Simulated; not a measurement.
# MoP: energy and pressure over a range of volumes, part 2 of 2

How stiff is MoP, and at what volume does the pressure vanish? The cell is scaled evenly, atoms carried along, and solved with LAPW, PAW and all-electron datasets made for the crystal.

DFT PBE; a database cell (COD). «Crystal datasets» are all-electron PAW datasets made for this crystal. Earlier steps stand in the parts before.

### Step 7. Volume × 1.02, LAPW

input.yaml reads:

```yaml
crystal:
  lattice:
    - [3.2443450468, 0.0, 0.0]
    - [-1.6221725234, 2.8096852291, 0.0]
    - [0.0, 0.0, 3.2121330662]
  atoms:
    - { symbol: Mo, position: [0.0, 0.0, 0.0] }
    - { symbol: P, position: [0.3333333333, 0.6666666667, 0.5] }
kpoints:
  mp_grid: { grid: [12, 12, 10] }
scf:
  occupations: { method: fermi_dirac, width: 0.03 }
hamiltonian:
  xc: pbe
  pseudopotentials: { kind: all_electron, lapw: { basis_error: 0.00025 } }
output:
  forces: true
  stress: true
  eigenvalues: true
```

Output (excerpt; [...] marks lines left out):

```text
LAPW: plane waves up to 8.770 Å⁻¹, error target 2.5e-4 eV per atom; small_component_spin mean_spin; P in spheres of 1.112 Å, 13 of its electrons in bands, Dirac shells []; Mo in spheres of 1.355 Å, 30 of its electrons in bands, Dirac shells []
[...]
Pseudopotentials: kind: all_electron
Pseudopotential: Mo, LAPW, valence charge 30, Koelling and Harmon's equation, gaussian nucleus
Pseudopotential: P, LAPW, valence charge 13, Koelling and Harmon's equation, gaussian nucleus
Functional definition: PBE
[...]
Crystal: 2 atoms, lattice volume = 29.280 Å³
Basis set: ecut = 293.0217821975613 eV, 339 PW (Γ), exchange–correlation at level 2
Bands: 26, of which v1, the nominal top of the filled ones, is band 22 counted from 1 (21 counted from 0)
Symmetry: 12 space group operations
Space group: P-6m2 (ITA 187), of the structure as read, at distance tolerance 3.1e-5 Å
[...]
SCF iter   1: F=—  HF=-119489.162636 eV  |F-HF|=—  |Δ(HF+E_count)|=         —  Δρ=6.64e-2  dr2=1.72e0  ethr=3.99e-3  ⟨swp⟩=2.0  Hψ=18901  notcnv=0
[...]
the basis was enlarged: its passes take 1.4 MiB over the memory plan, 1 of 1 planned eigensolver slots
[...]
SCF iter   7: F=-119488.185621 eV  HF=-119488.185621 eV  |F-HF|=4.46e-8  |Δ(HF+E_count)|=   2.65e-7  Δρ=6.58e-6  dr2=1.91e-8  ethr=2.01e-9  ⟨swp⟩=2.0  Hψ=8628  notcnv=0
[...]
SCF converged after 7 iterations
Free energy (F): -119488.185621 eV
[...]
E sigma→0 (E₀):  -119488.184284 eV
Entropy (-TS):   -0.002674 eV (-1.337 meV/atom)
Fermi energy:    18.788267 eV
[...]
--- Forces (eV/Å), atoms counted from 1 ---
  atom   1  Mo     0.00000000     0.00000000     0.00000000
  atom   2  P     -0.00000000     0.00000000     0.00000000
[...]
--- Stress (GPa, compression-positive) ---
       -1.237132       0.000000       0.000000
        0.000000      -1.237132       0.000000
        0.000000       0.000000      -2.898141
  P = ⅓ Tr σ = -1.7908 GPa (-17.908 kbar)
--- Band table (eV; the first three rows and the last of 114) ---
[...]
```

It took 20 s on 1 thread, shared host.

Result: pressure -1.79 GPa; no gap.

### Step 8. Volume × 1.02, PAW

input.yaml: that of step 7 with these lines changed.

```diff
@@ -14,3 +14,3 @@
   xc: pbe
-  pseudopotentials: { kind: all_electron, lapw: { basis_error: 0.00025 } }
+  pseudopotentials: { kind: paw }
 output:
@@ -19 +19,2 @@
   eigenvalues: true
+  efg: { contact_densities: true }
```

Output (excerpt; [...] marks lines left out):

```text
Mo: output.efg is read without spin–orbit coupling, which moves field gradients at and beside such atoms by some per cent and up to a factor of two; PAW files take it under magnetization.noncollinear and magnetization.spin_orbit
[...]
[... 4 set-up lines as earlier in the session ...]
[...]
Crystal: 2 atoms, lattice volume = 29.280 Å³
Basis set: ecut = 420 eV, 575 PW (Γ), exchange–correlation on 48×48×48 points (8 copies of the dense FFT grid, shifted against one another)
Bands: 14, of which v1, the nominal top of the filled ones, is band 10 counted from 1 (9 counted from 0)
[... 2 set-up lines as earlier in the session ...]
[...]
--- Forces (eV/Å), atoms counted from 1 ---
  atom   1  Mo     0.00000000     0.00000000     0.00000000
  atom   2  P      0.00000000     0.00000000     0.00000000
[...]
--- Stress (GPa, compression-positive) ---
       -1.255116      -0.000000       0.000000
       -0.000000      -1.255116       0.000000
        0.000000       0.000000      -2.935252
  P = ⅓ Tr σ = -1.8152 GPa (-18.152 kbar)
--- PAW observables at the nuclei: V_zz in 10²¹ V/m², potentials from the cell's mean, atoms counted from 1 ---
  atom   1  Mo V_zz =    +0.331031   η = 0.0000   by run symmetry: allowed
            electrostatic potential = -6358.000792 V   contact ρ = 595245.463869 e/Å³
  atom   2  P  V_zz =    -0.654436   η = 0.0000   by run symmetry: allowed
            electrostatic potential = -1503.424506 V   contact ρ = 16018.136504 e/Å³
--- Band table (eV; the first three rows and the last of 114) ---
  k-point 0: bands = ["-44.3535", "-18.4990", "-18.2968", "-18.2968", "3.0627", "12.7998", "13.6241", "13.6241", "16.1258", "17.1187", "17.1187", "20.8884", "20.8884", "22.3380"]
[...]
```

Run time: 3 s. Hardware: 1 thread, shared host.

Read from it: pressure -1.82 GPa; no gap; Vzz Mo1 0.33 (η = 0.00), P2 -0.65 (η = 0.00) (10²¹ V/m²).

### Step 9. Volume × 1.04, LAPW

input.yaml reads:

```yaml
crystal:
  lattice:
    - [3.2654128127, 0.0, 0.0]
    - [-1.6327064064, 2.8279304496, 0.0]
    - [0.0, 0.0, 3.2329916576]
  atoms:
    - { symbol: Mo, position: [0.0, 0.0, 0.0] }
    - { symbol: P, position: [0.3333333333, 0.6666666667, 0.5] }
kpoints:
  mp_grid: { grid: [12, 12, 10] }
scf:
  occupations: { method: fermi_dirac, width: 0.03 }
hamiltonian:
  xc: pbe
  pseudopotentials: { kind: all_electron, lapw: { basis_error: 0.00025 } }
output:
  forces: true
  stress: true
  eigenvalues: true
```

Output (excerpt; [...] marks lines left out):

```text
LAPW: plane waves up to 8.702 Å⁻¹, error target 2.5e-4 eV per atom; small_component_spin mean_spin; P in spheres of 1.118 Å, 13 of its electrons in bands, Dirac shells []; Mo in spheres of 1.366 Å, 30 of its electrons in bands, Dirac shells []
[...]
[... 4 set-up lines as earlier in the session ...]
[...]
Crystal: 2 atoms, lattice volume = 29.855 Å³
Basis set: ecut = 288.52314523233514 eV, 339 PW (Γ), exchange–correlation at level 2
Bands: 26, of which v1, the nominal top of the filled ones, is band 22 counted from 1 (21 counted from 0)
[... 2 set-up lines as earlier in the session ...]
[...]
SCF iter   1: F=—  HF=-119489.173882 eV  |F-HF|=—  |Δ(HF+E_count)|=         —  Δρ=6.58e-2  dr2=1.75e0  ethr=4.06e-3  ⟨swp⟩=2.0  Hψ=18904  notcnv=0
[...]
the basis was enlarged: its passes take 1.4 MiB over the memory plan, 1 of 1 planned eigensolver slots
[...]
SCF iter   7: F=-119488.171906 eV  HF=-119488.171906 eV  |F-HF|=4.31e-8  |Δ(HF+E_count)|=   2.89e-7  Δρ=6.26e-6  dr2=1.67e-8  ethr=2.09e-9  ⟨swp⟩=2.0  Hψ=8628  notcnv=0
[...]
SCF converged after 7 iterations
Free energy (F): -119488.171906 eV
[...]
E sigma→0 (E₀):  -119488.170516 eV
Entropy (-TS):   -0.002780 eV (-1.390 meV/atom)
Fermi energy:    18.359592 eV
[...]
--- Forces (eV/Å), atoms counted from 1 ---
  atom   1  Mo    -0.00000000     0.00000000     0.00000000
  atom   2  P      0.00000000    -0.00000000     0.00000000
[...]
--- Stress (GPa, compression-positive) ---
       -4.903755      -0.000000      -0.000000
       -0.000000      -4.903755      -0.000000
       -0.000000      -0.000000      -7.561542
  P = ⅓ Tr σ = -5.7897 GPa (-57.897 kbar)
--- Band table (eV; the first three rows and the last of 114) ---
[...]
```

Run time: 20 s. Hardware: 1 thread, shared host.

Read from it: pressure -5.79 GPa; no gap.

### Step 10. Volume × 1.04, PAW

input.yaml: that of step 9 with these lines changed.

```diff
@@ -14,3 +14,3 @@
   xc: pbe
-  pseudopotentials: { kind: all_electron, lapw: { basis_error: 0.00025 } }
+  pseudopotentials: { kind: paw }
 output:
@@ -19 +19,2 @@
   eigenvalues: true
+  efg: { contact_densities: true }
```

Output (excerpt; [...] marks lines left out):

```text
Mo: output.efg is read without spin–orbit coupling, which moves field gradients at and beside such atoms by some per cent and up to a factor of two; PAW files take it under magnetization.noncollinear and magnetization.spin_orbit
[...]
[... 4 set-up lines as earlier in the session ...]
[...]
Crystal: 2 atoms, lattice volume = 29.855 Å³
Basis set: ecut = 420 eV, 611 PW (Γ), exchange–correlation on 48×48×48 points (8 copies of the dense FFT grid, shifted against one another)
Bands: 14, of which v1, the nominal top of the filled ones, is band 10 counted from 1 (9 counted from 0)
[... 2 set-up lines as earlier in the session ...]
[...]
--- Forces (eV/Å), atoms counted from 1 ---
  atom   1  Mo     0.00000000     0.00000000     0.00000000
  atom   2  P     -0.00000000     0.00000000     0.00000000
[...]
--- Stress (GPa, compression-positive) ---
       -4.922434      -0.000000      -0.000000
       -0.000000      -4.922434      -0.000000
       -0.000000      -0.000000      -7.598819
  P = ⅓ Tr σ = -5.8146 GPa (-58.146 kbar)
--- PAW observables at the nuclei: V_zz in 10²¹ V/m², potentials from the cell's mean, atoms counted from 1 ---
  atom   1  Mo V_zz =    +0.461329   η = 0.0000   by run symmetry: allowed
            electrostatic potential = -6357.505946 V   contact ρ = 595244.746519 e/Å³
  atom   2  P  V_zz =    -0.630954   η = 0.0000   by run symmetry: allowed
            electrostatic potential = -1502.960093 V   contact ρ = 16018.268009 e/Å³
--- Band table (eV; the first three rows and the last of 114) ---
  k-point 0: bands = ["-44.7631", "-18.9033", "-18.7066", "-18.7066", "2.8022", "12.5219", "13.2989", "13.2989", "15.7167", "16.7156", "16.7156", "20.4037", "20.4037", "21.8699"]
[...]
```

Run time: 3.1 s. Hardware: 1 thread, shared host.

This run gives: pressure -5.81 GPa; no gap; Vzz Mo1 0.46 (η = 0.00), P2 -0.63 (η = 0.00) (10²¹ V/m²).

### Step 11. Volume × 1.04, crystal datasets

input.yaml: that of step 10 with these lines changed.

```diff
@@ -14,3 +14,3 @@
   xc: pbe
-  pseudopotentials: { kind: paw }
+  pseudopotentials: { kind: all_electron, datasets: crystal }
 output:
```

Output (excerpt; [...] marks lines left out):

```text
[...]
band count auto-derived: 11 (N_el = 11.0; filled up to band 6; 10 by the electrons, moments and atoms)
Mo: output.efg is read without spin–orbit coupling, which moves field gradients at and beside such atoms by some per cent and up to a factor of two; PAW files take it under magnetization.noncollinear and magnetization.spin_orbit
[...]
[... 2 set-up lines as earlier in the session ...]
Pseudopotential: P, paw, valence charge 5, recommended cutoff 300 eV (normal), Koelling and Harmon's equation, gaussian nucleus
[... 1 set-up line as earlier in the session ...]
[...]
Crystal: 2 atoms, lattice volume = 29.855 Å³
Basis set: ecut = 300 eV, 351 PW (Γ), exchange–correlation on 40×40×40 points (8 copies of the dense FFT grid, shifted against one another)
[...]
--- Forces (eV/Å), atoms counted from 1 ---
  atom   1  Mo    -0.00000000     0.00000000     0.00000000
  atom   2  P     -0.00000000     0.00000000     0.00000000
[...]
--- Stress (GPa, compression-positive) ---
       -4.901510       0.000000      -0.000000
       -0.000000      -4.901510      -0.000000
       -0.000000      -0.000000      -7.557833
  P = ⅓ Tr σ = -5.7870 GPa (-57.870 kbar)
  It holds what live shells' own plane waves past their cutoff add
--- PAW observables at the nuclei: V_zz in 10²¹ V/m², potentials from the cell's mean, atoms counted from 1 ---
  atom   1  Mo V_zz =    +0.423047   η = 0.0000   by run symmetry: allowed
            electrostatic potential = -6357.608672 V   contact ρ = 595298.869827 e/Å³
  atom   2  P  V_zz =    -0.653821   η = 0.0000   by run symmetry: allowed
            electrostatic potential = -1502.853962 V   contact ρ = 16031.219502 e/Å³
--- Band table (eV; the first three rows and the last of 114) ---
  k-point 0: bands = ["4.6846", "14.4051", "15.1818", "15.1818", "17.5980", "18.5998", "18.5998", "22.2864", "22.2864"]
[...]
```

It took 10 s on 1 thread, shared host.

Result: pressure -5.79 GPa; no gap; Vzz Mo1 0.42 (η = 0.00), P2 -0.65 (η = 0.00) (10²¹ V/m²).

### Step 12. The equation of state

The rows at scale 1 come from earlier runs of the unscaled cell with the same settings.

| method | volume (Å³/atom) | F above the lowest (meV/atom) | pressure (GPa) | Vzz Mo1 (10²¹ V/m²) | Vzz P2 (10²¹ V/m²) |
| --- | --- | --- | --- | --- | --- |
| LAPW | 13.779 | 28.4 | 13.15 | – | – |
| LAPW | 14.066 | 9.8 | 7.62 | – | – |
| LAPW | 14.353 | 0.7 | 2.66 | – | – |
| LAPW | 14.640 | 0.0 | -1.79 | – | – |
| LAPW | 14.927 | 6.9 | -5.79 | – | – |
| PAW | 13.779 | 28.2 | 13.12 | -0.11 | -0.73 |
| PAW | 14.066 | 9.8 | 7.60 | 0.05 | -0.70 |
| PAW | 14.353 | 0.7 | 2.64 | 0.19 | -0.68 |
| PAW | 14.640 | 0.0 | -1.82 | 0.33 | -0.65 |
| PAW | 14.927 | 6.9 | -5.81 | 0.46 | -0.63 |
| crystal datasets | 13.779 | – | 13.15 | -0.16 | -0.75 |
| crystal datasets | 14.353 | – | 2.66 | 0.15 | -0.70 |
| crystal datasets | 14.927 | – | -5.79 | 0.42 | -0.65 |

### Step 13. Outcome

What follows sums up all 2 parts.

| quantity | value |
| --- | --- |
| equilibrium volume (LAPW) | 14.521 Å³/atom |
| bulk modulus (LAPW) | 223 GPa |
| its pressure derivative (LAPW) | 4.4 |
| equilibrium volume (PAW) | 14.520 Å³/atom |
| bulk modulus (PAW) | 223 GPa |
| its pressure derivative (PAW) | 4.4 |

What this shows: By LAPW, the pressure vanishes at 14.52 Å³/atom (+1.2 % from the starting cell) and the bulk modulus there is 223 GPa (Birch-Murnaghan, third order). Shape and positions are held, so a fully relaxed modulus can be lower. PAW's volume lies -0.01 % and its modulus less than 0.1 % from LAPW's. No thermal or zero-point expansion is included.
